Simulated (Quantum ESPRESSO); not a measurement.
A calculation with Quantum ESPRESSO 7.5 of MoRu (native input, structure typed inline):

Contents of pw.in:

```
&CONTROL
  calculation = 'scf'
  prefix = 'pwscf'
  outdir = './tmp'
  pseudo_dir = './pseudo'
  tprnfor = .true.
  tstress = .true.
  disk_io = 'low'
/
&SYSTEM
  ibrav = 0
  celldm(1) = 8
  nat = 2
  ntyp = 2
  ecutwfc = 45
  ecutrho = 360
  nbnd = 22
  occupations = 'smearing'
  smearing = 'fd'
  degauss = 0.00367493
/
&ELECTRONS
  conv_thr = 4d-10
  electron_maxstep = 120
  mixing_beta = 0.5
/
ATOMIC_SPECIES
Ru   101.0700 ru_pbesol_v1.2.uspp.F.UPF
Mo    95.9500 mo_pbesol_v1.uspp.F.UPF
CELL_PARAMETERS alat
  0.6560691623654   0.0000000000000   0.0000000000000
 -0.3280345811827   0.5681725612521   0.0000000000000
  0.0000000000000   0.0000000000000   1.0543979663219
ATOMIC_POSITIONS crystal
Ru     0.3333333333    0.6666666667    0.5000000000
Mo     0.6666666667    0.3333333333    0.0000000000
K_POINTS automatic
11 11 6 0 0 0
```

File pp_density.in:

```
&INPUTPP
  prefix = 'pwscf'
  outdir = './tmp'
  filplot = 'density.dat'
  plot_num = 0
/
&PLOT
  nfile = 1
  filepp(1) = 'density.dat'
  iflag = 3
  output_format = 6
  fileout = 'density.cube'
/
```

The input pp_potential.in:

```
&INPUTPP
  prefix = 'pwscf'
  outdir = './tmp'
  filplot = 'potential.dat'
  plot_num = 11
/
&PLOT
  nfile = 1
  filepp(1) = 'potential.dat'
  iflag = 3
  output_format = 6
  fileout = 'potential.cube'
/
```

Potentials or basis: GBRV 1.5 PBEsol.

The run is started by

```sh
$ OMP_NUM_THREADS=1 mpirun -n 2 pw.x -nk 2 -in pw.in > pw.out
$ OMP_NUM_THREADS=1 mpirun -n 1 pp.x -in pp_density.in > pp_density.out
$ OMP_NUM_THREADS=1 mpirun -n 1 pp.x -in pp_potential.in > pp_potential.out
```

The cell comes from a database or a generator and needn't be the stable form of this composition.

Question: Write the same calculation in another form: ASE script, structure typed inline.

Answer: As run:

File run.py:

```python
import numpy as np
from ase.calculators.espresso import Espresso, EspressoProfile
from ase import Atoms

atoms = Atoms(['Ru', 'Mo'],
              cell=[[2.777414796, 0.0, 0.0], [-1.388707398, 2.4053117702, 0.0], [0.0, 0.0, 4.463707]],
              scaled_positions=[[0.3333333333, 0.6666666667, 0.5], [0.6666666667, 0.3333333333, 0.0]],
              pbc=True)

input_data = {
    'control': {'calculation': 'scf', 'prefix': 'pwscf', 'outdir': './tmp', 'tprnfor': True, 'tstress': True, 'disk_io': 'nowf'},
    'system': {'ecutwfc': 45.0, 'ecutrho': 360.0, 'nbnd': 22, 'occupations': 'smearing', 'smearing': 'fd', 'degauss': 0.00367493},
    'electrons': {'conv_thr': 4e-10, 'electron_maxstep': 120, 'mixing_beta': 0.5},
}
pseudopotentials = {'Ru': 'ru_pbesol_v1.2.uspp.F.UPF', 'Mo': 'mo_pbesol_v1.uspp.F.UPF'}
profile = EspressoProfile(command='mpirun -n 2 pw.x -nk 2', pseudo_dir='pseudo')
dft = Espresso(profile=profile, input_data=input_data, pseudopotentials=pseudopotentials, kpts=(11, 11, 6), koffset=(0, 0, 0))
atoms.calc = dft

print(f'energy {atoms.get_potential_energy():.8f} eV')
print('forces (eV/A)')
print(np.round(atoms.get_forces(), 6))
print('stress (eV/A^3, Voigt)')
print(np.round(atoms.get_stress(), 8))
print(f'Fermi level {dft.get_fermi_level():.4f} eV')
```

Potentials or basis: GBRV 1.5 PBEsol.

Run with:

```console
$ OMP_NUM_THREADS=1 python run.py
```

Both were run:

|  | native input, structure typed inline | ASE script, structure typed inline |
| --- | --- | --- |
| Pressure | -11.9 GPa | -11.9 GPa |
| Band gap on the k mesh | none (metal or under the smearing width) | none (metal or under the smearing width) |

Keys that steer only the numerical path or the files written may differ.

Of two timed runs behind this (PBEsol single point; inputs of 2 atoms), the shorter took 15 s of wall time and the longer 17 s, on 2 MPI ranks of Arm Neoverse V1. The hosts were shared with other jobs, which can slow a run.
